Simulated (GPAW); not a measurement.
# NiRh (R-3m) in GPAW: single point with PBE

Aim: the single point of NiRh with PBE.

Everything below comes from runs of GPAW 26.7.0. Logs are shortened: lines on timing, memory, paths and dates and some standing lists are left out, and cuts for length are marked. The log counts tension as positive stress, the text compression.

## (1) The undisturbed crystal

It takes space group R-3m (No. 166, trigonal). The conventional cell has a = 2.628 Å, b = 2.628 Å, c = 12.335 Å, α = 90.00°, β = 90.00°, γ = 120.00°. Rh (site symmetry -3m) has 6 Ni at 2.56 Å and 6 Rh at 2.63 Å as nearest neighbours. Ni (site symmetry -3m) has 6 Rh at 2.56 Å and 6 Ni at 2.63 Å as nearest neighbours.

The cell comes from a database or a generator and needn't be the stable form of this composition.

## (2) Single point, PBE, collinear spin, ferromagnetic start (atoms moved at random, drawn with an rms of 0.05 Å)

run.py reads:

```python
from ase import Atoms
from ase.dft.bandgap import bandgap
from ase.io import write
from ase.units import GPa
from ase.parallel import parprint
from gpaw import GPAW, PW

atoms = Atoms(['Rh', 'Ni'],
              cell=[[1.31412834, 0.7587123509, 4.1117064147],
                    [-1.31412834, 0.7587123509, 4.1117064147],
                    [0.0, -1.5174247017, 4.1117064147]],
              scaled_positions=[[0.512036, 0.500749, 0.487094],
                                [-0.023546, -0.002392, 0.01916]],
              pbc=True)
atoms.set_initial_magnetic_moments([0.6, 1.0])

calc = GPAW(mode=PW(600),
            xc='PBE',
            kpts={'size': (12, 12, 12), 'gamma': True},
            occupations={'name': 'fermi-dirac', 'width': 0.05},
            nbands=29,
            convergence={'density': 1e-05, 'energy': 1e-05},
            maxiter=150,
            txt='gpaw.txt')
atoms.calc = calc
energy = atoms.get_potential_energy()
forces = atoms.get_forces()
stress = atoms.get_stress()
calc.write('gs.gpw')
write('result.traj', atoms)
parprint(f'Energy: {energy:.6f} eV')
parprint('Forces (eV/A):')
parprint(forces.round(4))
parprint('Stress (GPa):', (stress / GPa).round(3))
parprint('Moments:', calc.get_magnetic_moments().round(3))
parprint('Fermi level:', round(calc.get_fermi_level(), 4), 'eV')
parprint(f'Gap: {bandgap(calc)[0]:.4f} eV, direct: {bandgap(calc, direct=True)[0]:.4f} eV')
```

Potentials or basis: GPAW PAW data sets (gpaw-data 1.2.1), pw.

Launch:

```bash
$ OMP_NUM_THREADS=1 mpirun -n 4 gpaw python run.py
```

gpaw.txt:

```text
__  _  _
 | _ |_)|_||  |
 |__||  | ||/\| - 26.7.0

Input parameters:
  mode=PW(ecut=600.0),
  convergence={'density': 1e-05, 'energy': 1e-05},
  kpts=MonkhorstPack(size=(12, 12, 12), gamma=True),
  maxiter=150,
  nbands=29,
  occupations=Occupations(name='fermi-dirac', width=0.05),
  xc=XC(name='PBE')

Diagonalizing LCAO Hamiltonian
Converting LCAO to pw mode

        Rh

       Ni

Atoms  # Å, Bohr magnetons
|   | symbol |         x |         y |         z |    initial magnetic moments |
|---|--------|-----------|-----------|-----------|-----------------------------|
| 0 |     Rh |  0.014833 |  0.029284 |  6.167062 | ( 0.0000,  0.0000,  0.6000) |
| 1 |     Ni | -0.027799 | -0.048753 | -0.027869 | ( 0.0000,  0.0000,  1.0000) |

Unit cell  # Å
| periodic |         x |         y |        z |  lengths |    angles |
|----------|-----------|-----------|----------|----------|-----------|
|      yes |  1.314128 |  0.758712 | 4.111706 | 4.382774 | 34.895916 |
|      yes | -1.314128 |  0.758712 | 4.111706 | 4.382774 | 34.895916 |
|      yes |  0.000000 | -1.517425 | 4.111706 | 4.382774 | 34.895916 |

Number of symmetries: 1
Symmetry operations  # r_c * U_cc + t_c -> r_c
|   | kind |            matrix            |
|---|------|------------------------------|
| 0 |  E   |  1, 0, 0,  0, 1, 0,  0, 0, 1 |

BZ-sampling:
  Number of BZ points: 1728
  Number of IBZ points: 868

  Monkhorst-Pack size: [12, 12, 12]
  Monkhorst-Pack shift: [0.041666666666666664, 0.041666666666666664, 0.041666666666666664]

K-points  # in reciprocal-cell coordinates
|     |                                coordinates |     weight |
|-----|--------------------------------------------|------------|
|   0 | ( -0.00000000,  -0.00000000,  -0.00000000) | 0.00057870 |
|   1 | ( -0.00000000,  -0.00000000,   0.08333333) | 0.00115741 |
|   2 | ( -0.00000000,  -0.00000000,   0.16666667) | 0.00115741 |
|   3 | ( -0.00000000,  -0.00000000,   0.25000000) | 0.00115741 |
|   4 | ( -0.00000000,  -0.00000000,   0.33333333) | 0.00115741 |
|   5 | ( -0.00000000,  -0.00000000,   0.41666667) | 0.00115741 |
|   6 | ( -0.00000000,  -0.00000000,   0.50000000) | 0.00057870 |
|   7 | ( -0.00000000,   0.08333333,  -0.41666667) | 0.00115741 |
|   8 | ( -0.00000000,   0.08333333,  -0.33333333) | 0.00115741 |
|   9 | ( -0.00000000,   0.08333333,  -0.25000000) | 0.00115741 |
| ... |                                            |            |
| 867 | (  0.50000000,   0.50000000,   0.50000000) | 0.00057870 |

Plane wave coefficients: 834
Cutoff: 600.0 eV

Spin-components: 2 (collinear spins)
Bands:           29
Projectors:      12
Spin-degeneracy: 1
Datatype:        complex128

Parallelization:
  kpt:    4
  domain: 1
  band:   1

Density:
  Valence electrons: 31.0
  Components: 2
  Grid points: [25 25 25]
  Charge: 0.0  # |e|

Potential:
  Grid points: [25 25 25]

species:
  Rh:
    name:    Rhodium
    Z:       45.0
    valence: 15
    core:    30
    charge:  0.0  # [|e|]
    compensation charges:
      type: gauss
      rc: 0.38  # [Å]
      lmax: 2
    cutoffs:
      filter: 2.48  # [Å]
      core: 2.35  # [Å]
    projectors
    | kind |    occ | energy [eV] | rcut [Å] |
    |------|--------|-------------|----------|
    |   5s |  1.000 |      -4.297 |    1.270 |
    |   4p |  6.000 |     -50.429 |    1.381 |
    |   5p |  0.000 |      -0.852 |    1.381 |
    |   4d |  8.000 |      -5.942 |    1.244 |
    |    s |        |      22.915 |    1.270 |
    |    d |        |      21.270 |    1.244 |

    Using partial waves for Rh as LCAO basis

  Ni:
    name:    Nickel
    Z:       28.0
    valence: 16
    core:    12
    charge:  0.0  # [|e|]
    compensation charges:
      type: gauss
      rc: 0.36  # [Å]
      lmax: 2
    cutoffs:
      filter: 2.14  # [Å]
      core: 1.98  # [Å]
    projectors
    | kind |    occ | energy [eV] | rcut [Å] |
    |------|--------|-------------|----------|
    |   4s |  2.000 |      -5.642 |    1.164 |
    |   3p |  6.000 |     -71.394 |    1.207 |
    |   4p |  0.000 |      -1.226 |    1.207 |
    |   3d |  8.000 |      -8.875 |    1.138 |
    |    s |        |      21.570 |    1.164 |
    |    d |        |      18.337 |    1.138 |

    Using partial waves for Ni as LCAO basis

Reference energy: -171502.645447  # eV

eigensolver:
  PPCG
  Converge bands: occupied
  niter=2

density mixing:
  MSR1-Mixer
  Pratt-step length: 0.05
  Maximum mixing coefficient: 0.75
  Old densities: 10
  SVD Regularization: 0.005
  Good broyden scale: 1.0
  Trust region scale: 1.0
  Backstep threshold: 4.0
  History deletion threshold: 6.0
  Fourier metric: weight=20.0, sigma=0.015

occupation numbers:
  Fermi-Dirac:
    width: 0.0500  # eV

poisson solver:
  ecut: 4800.0  # eV

xc functional:
  name: PBE with 2 nearest neighbor stencil

convergence criteria:
- Maximum integral of absolute [dens]ity change: 1e-05 electrons / valence electron
- Maximum [total energy] change in last 3 cyles: 1e-05 eV / valence electron
- Maximum integral of absolute [eigenst]ate change: 4e-08 eV^2 / valence electron
maximum number of iterations: 150

SCF iterations
|iter     | |      energy | eigst |  dens |  magmom |
|---------|-|-------------|-------|-------|---------|
|iter:   1| |  -14.729014 | +0.01 |       |  +1.5971|
|iter:   2| |  -14.372762 | -2.50 | -1.10 |  +1.5513|
|iter:   3| |  -14.363796 | -3.93 | -1.40 |  +1.5120|
|iter:   4| |  -14.374677 | -3.34 | -1.51 |  +1.4125|
|iter:   5| |  -14.399342 | -3.20 | -1.58 |  +1.2870|
|iter:   6| |  -14.422536 | -3.18 | -1.83 |  +1.1491|
|iter:   7| |  -14.425184 | -4.21 | -2.07 |  +1.1025|
|iter:   8| |  -14.426632 | -4.40 | -2.42 |  +1.0570|
|iter:   9| |  -14.426734 | -5.90 | -3.07 |  +1.0516|
|iter:  10| |  -14.426768c| -6.24 | -3.15 |  +1.0573|
|iter:  11| |  -14.426821c| -6.61 | -3.52 |  +1.0660|
|iter:  12| |  -14.426833c| -7.11 | -3.69 |  +1.0683|
|iter:  13| |  -14.426866c| -7.15 | -3.70 |  +1.0756|
|iter:  14| |  -14.426889c| -7.15 | -3.87 |  +1.0802|
|iter:  15| |  -14.426894c| -8.33c| -3.88 |  +1.0803|
|iter:  16| |  -14.426896c| -8.73c| -4.21 |  +1.0803|
|iter:  17| |  -14.426897c| -7.89c| -4.65 |  +1.0802|
|iter:  18| |  -14.426897c| -8.33c| -5.10c|  +1.0802|

Converged in 18 steps
Energy contributions relative to reference atoms: (reference = -171502.645447)

Energy contributions:
  Kinetic:           8.004099
  Coulomb:          -7.857030
  Zero:              0.024932
  External:          0.000000
  Xc:              -14.583938
  Entropy:          -0.029923
  Spinorbit:         0.000000
  ----------------------------
  Free energy:     -14.441859
  Extrapolated:    -14.426897

dipole moment: (-0.077466, 6.080922, 8.252611)  # |e|*Ang

Total magnetic moment: (0.000000, 0.000000, 1.080207)

Local magnetic moments
|        x |        y |        z |
|----------|----------|----------|
| 0.000000 | 0.000000 | 0.403657 |  # Rh   0
| 0.000000 | 0.000000 | 0.711287 |  # Ni   1

Fermi level: 10.364
Eigenvalues  # (at kpt = [-0.000, -0.000, -0.000])
| band index |      eig [eV] | occ [0-1] |      eig [eV] | occ [0-1] |
|------------|---------------|-----------|---------------|-----------|
|          0 |       -53.854 |     1.000 |       -52.986 |     1.000 |
|        ... |               |           |               |           |
|          7 |         4.639 |     1.000 |         4.875 |     1.000 |
|          8 |         7.163 |     1.000 |         7.476 |     1.000 |
|          9 |         7.171 |     1.000 |         7.483 |     1.000 |
|         10 |         7.763 |     1.000 |         8.420 |     1.000 |
|         11 |         7.773 |     1.000 |         8.433 |     1.000 |
|         12 |         7.892 |     1.000 |         8.577 |     1.000 |
[... 8 lines left out ...]
|         21 |        31.423 |     0.000 |        31.516 |     0.000 |
|         22 |        31.459 |     0.000 |        31.553 |     0.000 |
|        ... |               |           |               |           |
|         28 |        38.322 |     0.000 |        38.405 |     0.000 |

No gap
No difference between direct/indirect transitions

Forces  # eV/Ang
|        x |        y |        z |
|----------|----------|----------|
| -0.12826 | -0.24155 | -0.34064 |  # Rh   0
|  0.12827 |  0.24156 |  0.34066 |  # Ni   1

Stress tensor  # eV/Ang^3
|         x |         y |         z |
|-----------|-----------|-----------|
| -0.055051 |  0.000211 |  0.001124 |
|  0.000211 | -0.057599 | -0.003450 |
|  0.001124 | -0.003450 | -0.090559 |

# Writing to gs.gpw (mode='')
```

Wall time 9 min (4 MPI ranks of Arm Neoverse V2, shared host); peak memory 0.41 GiB.

Results:

```yaml
Free_energy: -14.4419 eV
Pressure: 10.9 GPa
Largest_force: 0.437 eV/Å
Band_gap_on_the_k_mesh: none (metal or under the smearing width)
Net_moment: 1.08 μB per cell
Site_moments: Rh +0.40; Ni +0.71 μB
```

Forces in eV/Å, atoms in the order of the input:
```
Rh  -0.128 -0.242 -0.341
Ni   0.128  0.242  0.341
```

Stress tensor (GPa, compression positive):
```
 8.82 -0.03 -0.18
-0.03  9.23  0.55
-0.18  0.55 14.51
```

Caveat: the stock nickel data set gives pressures a few GPa off other programs; the program warned that so skewed a cell can give wrong results.
